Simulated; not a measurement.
**NbN: response to strain**

Aim: deform NbN (equal xx and yy strain of -1 %) and compute stress, forces and field gradients with LAPW, PAW and all-electron datasets made for the crystal.

Method: DFT PBE, scalar-relativistic.

## Step 1: The system as given

Symmetry: P6_3/mmc, No. 194, hexagonal system. Conventional cell: a = 2.967 Å, b = 2.967 Å, c = 5.538 Å, α = 90.00°, β = 90.00°, γ = 120.00°. Nb (site symmetry -6m2) has 6 N at 2.20 Å as nearest neighbours. Around N (site symmetry -3m) lie 6 Nb at 2.20 Å.

As a file:

```
CELL_PARAMETERS angstrom
2.96700 0.00000 0.00000
-1.48350 2.56950 0.00000
0.00000 0.00000 5.53800
ATOMIC_POSITIONS crystal
Nb 0.33333 0.66667 0.25000
Nb 0.66667 0.33333 0.75000
N 0.00000 0.00000 0.00000
N 0.00000 0.00000 0.50000
```

Atoms are numbered in the order of the input: Nb1, Nb2, N3, N4.

## Step 2: After the deformation

Space group P6_3/mmc before, P6_3/mmc after.

## Step 3: All-electron LAPW

Contents of input.yaml:

```yaml
crystal:
  lattice:
    - [2.9373311261, 0.0, 0.0]
    - [-1.4686655631, 2.5438033745, 0.0]
    - [0.0, 0.0, 5.538]
  atoms:
    - { symbol: Nb, position: [0.3333333333, 0.6666666667, 0.25] }
    - { symbol: Nb, position: [0.6666666667, 0.3333333333, 0.75] }
    - { symbol: "N", position: [0.0, 0.0, 0.0] }
    - { symbol: "N", position: [0.0, 0.0, 0.5] }
kpoints:
  mp_grid: { grid: [14, 14, 7] }
  band_path:
    path:
      - [0.0, 0.0, 0.0]
      - [0.5, 0.0, 0.0]
      - [0.3333333333, 0.3333333333, 0.0]
      - [0.0, 0.0, 0.0]
      - [0.0, 0.0, 0.5]
      - [0.5, 0.0, 0.5]
      - [0.3333333333, 0.3333333333, 0.5]
      - [0.0, 0.0, 0.5]
      - [0.5, 0.0, 0.5]
    npoints: 5
scf:
  occupations: { method: fermi_dirac, width: 0.05 }
hamiltonian:
  xc: pbe
  pseudopotentials: { kind: all_electron, lapw: { basis_error: 0.0005 } }
output:
  forces: true
  stress: true
  eigenvalues: true
```

Run with:

```bash
> dft run input.yaml --threads 1 --pin off --max-ram 4096MiB --backend cpu --events-out ev --progress --plain --runs-dir out
```

Log:

```text
LAPW: plane waves up to 9.463 Å⁻¹, error target 5.0e-4 eV per atom; small_component_spin mean_spin; N in spheres of 0.998 Å, 7 of its electrons in bands, Dirac shells []; Nb in spheres of 1.192 Å, 31 of its electrons in bands, Dirac shells []
Engine: dft
Pseudopotentials: kind: all_electron
Pseudopotential: Nb, LAPW, valence charge 31, Koelling and Harmon's equation, gaussian nucleus
Pseudopotential: N, LAPW, valence charge 7, Koelling and Harmon's equation, gaussian nucleus
Functional definition: PBE
  parameter kappa = 0.804
  parameter beta = 0.06672455060314922
  exchange = pbe_x(kappa = kappa, mu = beta*pi^2/3)
  correlation = pbe_c(beta = beta)
Crystal: 4 atoms, lattice volume = 41.380 Å³
Basis set: ecut = 341.17722151707045 eV, 623 PW (Γ), exchange–correlation at level 2
Bands: 46, of which v1, the nominal top of the filled ones, is band 38 counted from 1 (37 counted from 0)
Symmetry: 24 space group operations
Space group: P63/mmc (ITA 194), of the structure as read, at distance tolerance 3.5e-5 Å
k-points: 96 of 1372
Non-local potential: Nb, projectors of the file, none
Non-local potential: N, projectors of the file, none
Initial density: superposition of atomic densities (chi_scale 0.1, normalization cell, long waves kept (reshape's long-wave potential 0.00 eV rms))
Initial wavefunctions: plane waves of lowest kinetic energy (no species holds an atomic orbital)
Functional: x = pbe(κ = 0.804, μ = 0.2195149727645171), c = pbe(β = 0.06672455060314922)
iter 1 solved again at ethr=1.73e-2 eV; its pass at ethr=1.00e-1 eV (dr2=1.32e1 eV) is discarded
SCF iter   1: F=—  HF=-210882.329529 eV  |F-HF|=—  |Δ(HF+E_count)|=         —  Δρ=1.64e-1  dr2=1.32e1  ethr=1.73e-2  ⟨swp⟩=2.0  Hψ=29218  notcnv=0
preconditioner: auto → Kerker (q_TF=auto, 3.019 Å⁻¹)  [metal: Δε(μ)=0.038 eV  Ē_g=20.319 eV  σ=0.050 eV  W_gap=0.19  n_scr=22 (ndim 8)  ℏωp=32.7 eV  f_vac=0.000  D(μ)=0.71/eV (n_scr^D=2)]
iter 2 solved again at ethr=3.90e-4 eV; its pass at ethr=1.73e-2 eV (dr2=2.96e-1 eV) is discarded
SCF iter   2: F=—  HF=-210876.363503 eV  |F-HF|=—  |Δ(HF+E_count)|=    5.97e0  Δρ=2.94e-2  dr2=2.96e-1  ethr=3.90e-4  ⟨swp⟩=2.0  Hψ=22084  notcnv=0
SCF iter   3: F=—  HF=-210876.230444 eV  |F-HF|=—  |Δ(HF+E_count)|=   1.33e-1  Δρ=4.12e-2  dr2=9.19e-1  ethr=3.89e-4  ⟨swp⟩=3.0  Hψ=14635  notcnv=0
SCF iter   4: F=—  HF=-210876.121135 eV  |F-HF|=—  |Δ(HF+E_count)|=         —  Δρ=6.93e-3  dr2=1.27e-2  ethr=3.89e-4  ⟨swp⟩=2.0  Hψ=13504  notcnv=0
the basis was enlarged: its passes take 1014.8 KiB over the memory plan, 1 of 1 planned eigensolver slots
SCF iter   5: F=—  HF=-210876.121132 eV  |F-HF|=—  |Δ(HF+E_count)|=   2.89e-6  Δρ=3.01e-3  dr2=4.81e-3  ethr=1.67e-5  ⟨swp⟩=2.2  Hψ=13506  notcnv=0
SCF iter   6: F=—  HF=-210876.119254 eV  |F-HF|=—  |Δ(HF+E_count)|=   1.88e-3  Δρ=1.22e-3  dr2=8.40e-4  ethr=6.34e-6  ⟨swp⟩=2.0  Hψ=13465  notcnv=0
SCF iter   7: F=—  HF=-210876.119117 eV  |F-HF|=—  |Δ(HF+E_count)|=   1.37e-4  Δρ=3.05e-4  dr2=2.94e-5  ethr=1.10e-6  ⟨swp⟩=2.0  Hψ=13465  notcnv=0
SCF iter   8: F=—  HF=-210876.119114 eV  |F-HF|=—  |Δ(HF+E_count)|=   3.63e-6  Δρ=7.46e-5  dr2=2.30e-6  ethr=3.86e-8  ⟨swp⟩=2.0  Hψ=13465  notcnv=0
SCF iter   9: F=—  HF=-210876.119113 eV  |F-HF|=—  |Δ(HF+E_count)|=   6.99e-7  Δρ=3.88e-5  dr2=7.86e-7  ethr=3.02e-9  ⟨swp⟩=2.0  Hψ=13465  notcnv=0
SCF iter  10: F=-210876.119113 eV  HF=-210876.119113 eV  |F-HF|=6.96e-9  |Δ(HF+E_count)|=   2.99e-7  Δρ=5.24e-6  dr2=1.40e-8  ethr=1.03e-9  ⟨swp⟩=2.0  Hψ=13465  notcnv=0
SCF 1 converged in 10 iterations: F = -210876.119113 eV  dr2 = 1.40e-8
NSCF: frozen V_eff on 41 k-points
SCF converged after 10 iterations
Free energy (F): -210876.119113 eV
Harris-Foulkes:  -210876.119113 eV  (|F-HF|=6.96e-9)
Internal energy: -210876.113709 eV  (E = F + TS)
E sigma→0 (E₀):  -210876.116411 eV
Entropy (-TS):   -0.005404 eV (-1.351 meV/atom)
Fermi energy:    22.700380 eV
--- Per-component energies (eV) ---
  E_band       = -10286.104903
  E_kinetic    = 218067.194071
  E_xc         = -6859.239736
  E_electrostatic = -422084.068044  (all electrons and nuclei)
  E_smearing   = -0.005404  (= −TS)
  E_closure    = 0.000000  (closes the sum)
  E_atoms      = -210834.581276  (free atoms, spherical and without spin; not in F)
  Σ components = -210876.119113   (vs F -210876.119113, Δ=0.00e0)
  Basis errors (estimates in eV, not in F): energy 1.9e-4 per atom: plane waves 1.7e-4 (9.2e-5 summed), levels above the bands 8.0e-37, relativity 4.8e-8, radial functions 2.0e-5, core shells 4.0e-12; eigenvalues (radial functions only) 1.5e-6; not estimated: angular momenta, meshes, grids; target (lapw.basis_error) 5.0e-4; muffin-tin radii N 0.998 Å, Nb 1.192 Å
--- Forces (eV/Å), atoms counted from 1 ---
  atom   1  Nb    -0.00000000     0.00000000     0.00000000
  atom   2  Nb     0.00000000    -0.00000000     0.00000000
  atom   3  N      0.00000000     0.00000000    -0.00000000
  atom   4  N      0.00000000     0.00000000     0.00000000
  max |Σ_I F_I| component: 9.25e-18 eV/Å
--- Stress (GPa, compression-positive) ---
       14.227236       0.000000       0.000000
        0.000000      14.227236       0.000000
        0.000000       0.000000       9.159556
  P = ⅓ Tr σ = 12.5380 GPa (125.380 kbar)
--- Band table (eV; the first three rows and the last of 96) ---
  k-point 0: bands = ["-413.5448", "-413.5448", "-355.0939", "-355.0939", "-321.4375", "-321.4375", "-321.4223", "-321.4223", "-321.4223", "-321.4223", "-171.0297", "-171.0297", "-171.0297", "-171.0297", "-171.0017", "-171.0017", "-171.0016", "-171.0016", "-171.0016", "-171.0016", "-33.3309", "-33.2463", "-10.1031", "-9.2272", "-8.8130", "-8.8130", "-8.7754", "-8.7754", "5.1327", "7.7294", "13.7670", "17.4453", "17.4453", "18.5585", "18.5585", "19.6424", "19.8286", "21.5997", "21.5997", "23.1054", "23.1054", "23.2990", "25.4234", "26.2285", "26.2285", "27.5640"]
  k-point 1: bands = ["-413.5448", "-413.5448", "-355.0939", "-355.0939", "-321.4375", "-321.4375", "-321.4223", "-321.4223", "-321.4223", "-321.4223", "-171.0297", "-171.0297", "-171.0297", "-171.0297", "-171.0017", "-171.0017", "-171.0016", "-171.0016", "-171.0016", "-171.0016", "-33.3268", "-33.2505", "-10.0628", "-9.2741", "-8.8111", "-8.8111", "-8.7773", "-8.7773", "5.2413", "7.5623", "13.9869", "17.4666", "17.4666", "18.4367", "18.4367", "18.6446", "20.7339", "21.8287", "21.8287", "23.2166", "23.2166", "23.2624", "25.5730", "26.0640", "26.0640", "27.3041"]
  k-point 2: bands = ["-413.5448", "-413.5448", "-355.0939", "-355.0939", "-321.4375", "-321.4375", "-321.4223", "-321.4223", "-321.4223", "-321.4223", "-171.0297", "-171.0297", "-171.0297", "-171.0297", "-171.0017", "-171.0017", "-171.0016", "-171.0016", "-171.0016", "-171.0016", "-33.3151", "-33.2624", "-9.9484", "-9.4033", "-8.8059", "-8.8059", "-8.7825", "-8.7825", "5.5515", "7.1314", "14.5825", "17.5269", "17.5382", "17.5382", "18.1683", "18.1683", "21.5927", "22.3959", "22.3959", "23.1225", "23.4713", "23.4713", "25.6882", "25.6882", "25.9799", "26.6658"]
  k-point 95: bands = ["-413.5448", "-413.5448", "-355.0939", "-355.0939", "-321.4375", "-321.4375", "-321.4223", "-321.4223", "-321.4223", "-321.4223", "-171.0297", "-171.0297", "-171.0297", "-171.0297", "-171.0017", "-171.0017", "-171.0016", "-171.0016", "-171.0016", "-171.0016", "-33.1010", "-33.0995", "-9.7958", "-9.7565", "-9.6047", "-9.5769", "-9.2510", "-9.2393", "6.9288", "7.1109", "14.6584", "14.7116", "16.3177", "16.6492", "17.5659", "17.6999", "21.8783", "22.0515", "24.5748", "24.5996", "26.0870", "26.2227", "26.2700", "26.5211", "27.8661", "28.0690"]
```

It took 39 s on 1 thread of Intel Xeon 6975P-C (Granite Rapids), shared host; peak memory 0.75 GiB.

Read from it: pressure 12.54 GPa; no gap.

## Step 4: PAW on the default files

Contents of input.yaml:

```yaml
crystal:
  lattice:
    - [2.9373311261, 0.0, 0.0]
    - [-1.4686655631, 2.5438033745, 0.0]
    - [0.0, 0.0, 5.538]
  atoms:
    - { symbol: Nb, position: [0.3333333333, 0.6666666667, 0.25] }
    - { symbol: Nb, position: [0.6666666667, 0.3333333333, 0.75] }
    - { symbol: "N", position: [0.0, 0.0, 0.0] }
    - { symbol: "N", position: [0.0, 0.0, 0.5] }
kpoints:
  mp_grid: { grid: [14, 14, 7] }
scf:
  occupations: { method: fermi_dirac, width: 0.05 }
hamiltonian:
  xc: pbe
  pseudopotentials: { kind: paw }
output:
  forces: true
  stress: true
  eigenvalues: true
  efg: { contact_densities: true }
  write_density: true
  write_potential: true
  elf: true
  volumetric_format: npy
```

Run with:

```bash
> dft run input.yaml --threads 1 --pin off --max-ram 4096MiB --backend cpu --events-out ev --progress --plain --runs-dir out
```

Log:

```text
Nb: output.efg is read without spin–orbit coupling, which moves field gradients at and beside such atoms by some per cent and up to a factor of two; PAW files take it under magnetization.noncollinear and magnetization.spin_orbit
Engine: dft
Pseudopotentials: kind: paw
Pseudopotential: Nb, paw, valence charge 13, recommended cutoff 420 eV (normal)
Pseudopotential: N, paw, valence charge 5, recommended cutoff 420 eV (normal)
Functional definition: PBE
  parameter kappa = 0.804
  parameter beta = 0.06672455060314922
  exchange = pbe_x(kappa = kappa, mu = beta*pi^2/3)
  correlation = pbe_c(beta = beta)
Crystal: 4 atoms, lattice volume = 41.380 Å³
Basis set: ecut = 420 eV, 799 PW (Γ), exchange–correlation on 40×40×80 points (8 copies of the dense FFT grid, shifted against one another)
Bands: 22, of which v1, the nominal top of the filled ones, is band 18 counted from 1 (17 counted from 0)
Symmetry: 24 space group operations
Space group: P63/mmc (ITA 194), of the structure as read, at distance tolerance 3.5e-5 Å
k-points: 96 of 1372
Non-local potential: Nb, projectors of the file, l = 0: 3, l = 1: 2, l = 2: 2, l = 3: 1
Non-local potential: N, projectors of the file, l = 0: 2, l = 1: 2, l = 2: 1
PAW form: soft (Blöchl's): semilocal exchange-correlation on the pseudo side does not see the compensation charge
PAW one-centre angular grid: Nb, 590 points (default); XC on 64 Gauss nodes
PAW one-centre angular grid: N, 110 points (default); XC on 64 Gauss nodes
Initial density: superposition of atomic densities (neutral atoms: chi_scale 0, normalization atom), corrected by the library's trained network
Initial wavefunctions: pseudopotential atomic-orbital guess
Functional: x = pbe(κ = 0.804, μ = 0.2195149727645171), c = pbe(β = 0.06672455060314922)
SCF iter   1: F=—  HF=-9876.982215 eV  |F-HF|=—  |Δ(HF+E_count)|=         —  Δρ=1.16e-2  dr2=2.22e-2  ethr=1.77e-3  ⟨swp⟩=5.7  Hψ=9633  notcnv=0
preconditioner: auto → Kerker (q_TF=auto, 2.666 Å⁻¹)  [metal: Δε(μ)=0.112 eV  Ē_g=9.251 eV  σ=0.050 eV  W_gap=0.43  n_scr=10 (ndim 8)  ℏωp=25.8 eV  f_vac=0.000  D(μ)=0.62/eV (n_scr^D=2)]
SCF iter   2: F=—  HF=-9876.982797 eV  |F-HF|=—  |Δ(HF+E_count)|=   5.83e-4  Δρ=6.82e-3  dr2=8.25e-3  ethr=6.16e-5  ⟨swp⟩=1.1  Hψ=2895  notcnv=0
SCF iter   3: F=—  HF=-9876.983309 eV  |F-HF|=—  |Δ(HF+E_count)|=   5.12e-4  Δρ=1.21e-3  dr2=6.77e-4  ethr=2.29e-5  ⟨swp⟩=2.2  Hψ=3033  notcnv=0
SCF iter   4: F=—  HF=-9876.983188 eV  |F-HF|=—  |Δ(HF+E_count)|=   1.21e-4  Δρ=4.30e-4  dr2=4.81e-5  ethr=1.88e-6  ⟨swp⟩=2.0  Hψ=2897  notcnv=0
SCF iter   5: F=—  HF=-9876.983213 eV  |F-HF|=—  |Δ(HF+E_count)|=   2.51e-5  Δρ=6.43e-5  dr2=9.24e-7  ethr=1.34e-7  ⟨swp⟩=2.7  Hψ=3563  notcnv=0
SCF iter   6: F=-9876.983214 eV  HF=-9876.983214 eV  |F-HF|=7.55e-9  |Δ(HF+E_count)|=   2.66e-7  Δρ=1.16e-5  dr2=4.70e-8  ethr=2.78e-10  ⟨swp⟩=9.1  Hψ=14406  notcnv=0
SCF 1 converged in 6 iterations: F = -9876.983214 eV  dr2 = 4.70e-8
SCF converged after 6 iterations
Free energy (F): -9876.983214 eV
Harris-Foulkes:  -9876.983214 eV  (|F-HF|=7.55e-9)
Internal energy: -9876.977815 eV  (E = F + TS)
E sigma→0 (E₀):  -9876.980514 eV
Entropy (-TS):   -0.005398 eV (-1.350 meV/atom)
Fermi energy:    20.773072 eV
--- Per-component energies (eV) ---
  E_band       = -3.509713
  E_kinetic    = 1061.430313
  E_local      = -1411.740105  (includes V_loc(G=0)·N_el)
  E_nonlocal   = 326.918876
  E_hartree    = 428.461818
  E_xc         = -475.997946
  E_vxc        = -585.261186  (∫ρ·V_xc dr)
  E_paw        = -6400.351443  (= ΣΔE_a)
  E_vpaw       = -251.779975  (= ΣTr[D̂ρ^β])
  E_aug_tail   = 0.000216  (compensation charges beyond the density's cutoff)
  E_ewald      = -3405.699545
  E_smearing   = -0.005398  (= −TS)
  E_closure    = -0.000000  (closes the sum)
  Σ components = -9876.983214   (vs F -9876.983214, Δ=0.00e0)
--- Forces (eV/Å), atoms counted from 1 ---
  atom   1  Nb    -0.00000000     0.00000000     0.00000000
  atom   2  Nb     0.00000000    -0.00000000     0.00000000
  atom   3  N     -0.00000000    -0.00000000     0.00000000
  atom   4  N      0.00000000    -0.00000000     0.00000000
  max |Σ_I F_I| component: 9.25e-18 eV/Å
--- Stress (GPa, compression-positive) ---
       14.184133       0.000000       0.000000
        0.000000      14.184133       0.000000
        0.000000       0.000000       9.189783
  P = ⅓ Tr σ = 12.5193 GPa (125.193 kbar)
--- PAW observables at the nuclei: V_zz in 10²¹ V/m², potentials from the cell's mean, atoms counted from 1 ---
  atom   1  Nb V_zz =    +3.773175   η = 0.0000   by run symmetry: allowed
            electrostatic potential = -6146.219563 V   contact ρ = 540904.583820 e/Å³
  atom   2  Nb V_zz =    +3.773175   η = 0.0000   by run symmetry: allowed
            electrostatic potential = -6146.219563 V   contact ρ = 540904.583820 e/Å³
  atom   3  N  V_zz =    -0.661115   η = 0.0000   by run symmetry: allowed
            electrostatic potential = -526.679920 V   contact ρ = 1414.173744 e/Å³
  atom   4  N  V_zz =    -0.661115   η = 0.0000   by run symmetry: allowed
            electrostatic potential = -526.679920 V   contact ρ = 1414.173744 e/Å³
--- Band table (eV; the first three rows and the last of 96) ---
  k-point 0: bands = ["-35.2555", "-35.1705", "-12.0305", "-11.1544", "-10.7389", "-10.7389", "-10.7021", "-10.7021", "3.2043", "5.8019", "11.8414", "15.5169", "15.5169", "16.6316", "16.6316", "17.7186", "17.9002", "19.6753", "19.6753", "21.1824", "21.1824", "21.3709"]
  k-point 1: bands = ["-35.2513", "-35.1747", "-11.9902", "-11.2013", "-10.7371", "-10.7371", "-10.7039", "-10.7039", "3.3130", "5.6347", "12.0609", "15.5382", "15.5382", "16.5097", "16.5097", "16.7186", "18.8071", "19.9041", "19.9041", "21.2932", "21.2932", "21.3337"]
  k-point 2: bands = ["-35.2396", "-35.1866", "-11.8757", "-11.3305", "-10.7320", "-10.7320", "-10.7090", "-10.7090", "3.6233", "5.2038", "12.6565", "15.6009", "15.6101", "15.6101", "16.2412", "16.2412", "19.6656", "20.4707", "20.4707", "21.1942", "21.5468", "21.5468"]
  k-point 95: bands = ["-35.0250", "-35.0235", "-11.7222", "-11.6829", "-11.5312", "-11.5033", "-11.1773", "-11.1656", "5.0019", "5.1838", "12.7325", "12.7857", "14.3915", "14.7227", "15.6401", "15.7740", "19.9511", "20.1240", "22.6473", "22.6723", "24.1576", "24.2983"]
```

Wall time 3.6 s (1 thread of Intel Xeon 6975P-C (Granite Rapids), shared host); peak memory 0.44 GiB.

This run gives: pressure 12.52 GPa; no gap; Vzz Nb1 3.77 (η = 0.00), N3 -0.66 (η = 0.00) (10²¹ V/m²).

Density in a lattice plane of the grid's cell (edges 2.94 and 5.54 Å, at 0.000 of the third edge), which holds N.

Ten even steps from ' ' (0.20 e/Å³) to '@' (3.52 e/Å³):
```
@@%%++::          ::++%%
++==::..          ..::==
......              ....
        ....::....      
        ..::--::..      
        ....::....      
......              ....
++==::..          ..::==
@@%%++::          ::++%%
@@@@**::          ::**@@
@@%%++::          ::++%%
++==::..          ..::==
......              ....
        ....::....      
        ..::--::..      
        ....::....      
......              ....
++==::..          ..::==
@@%%++::          ::++%%
@@@@**::          ::**@@
```
Columns run along the first of these edges and rows up along the second, over one cell in 12 and 20 even steps from the bottom left corner. Atoms in the plane (fractional): N at (0.00, 0.00), N at (0.00, 0.50).

ELF in the same plane.

Values, 12 rows by 6 columns:
```
0.68 0.78 0.32 0.08 0.32 0.78
0.58 0.37 0.17 0.27 0.17 0.37
0.13 0.12 0.35 0.60 0.35 0.12
0.58 0.37 0.17 0.27 0.17 0.37
0.68 0.78 0.32 0.08 0.32 0.78
0.00 0.70 0.58 0.14 0.58 0.70
0.68 0.78 0.32 0.08 0.32 0.78
0.58 0.37 0.17 0.27 0.17 0.37
0.13 0.12 0.35 0.60 0.35 0.12
0.58 0.37 0.17 0.27 0.17 0.37
0.68 0.78 0.32 0.08 0.32 0.78
0.00 0.70 0.58 0.14 0.58 0.70
```
Columns run along the first of these edges and rows up along the second, over one cell in 6 and 12 even steps from the bottom left corner. Atoms in the plane (fractional): N at (0.00, 0.00), N at (0.00, 0.50).

Both are smooth fields of the valence electrons: close to the nuclei they are not physical.

Maxima of ELF outside the ion cores: 0.81 in the shell around N, 0.7 Å from N; 0.68 between the atoms, 1.7 Å from Nb.

[end of part 1 of 2]
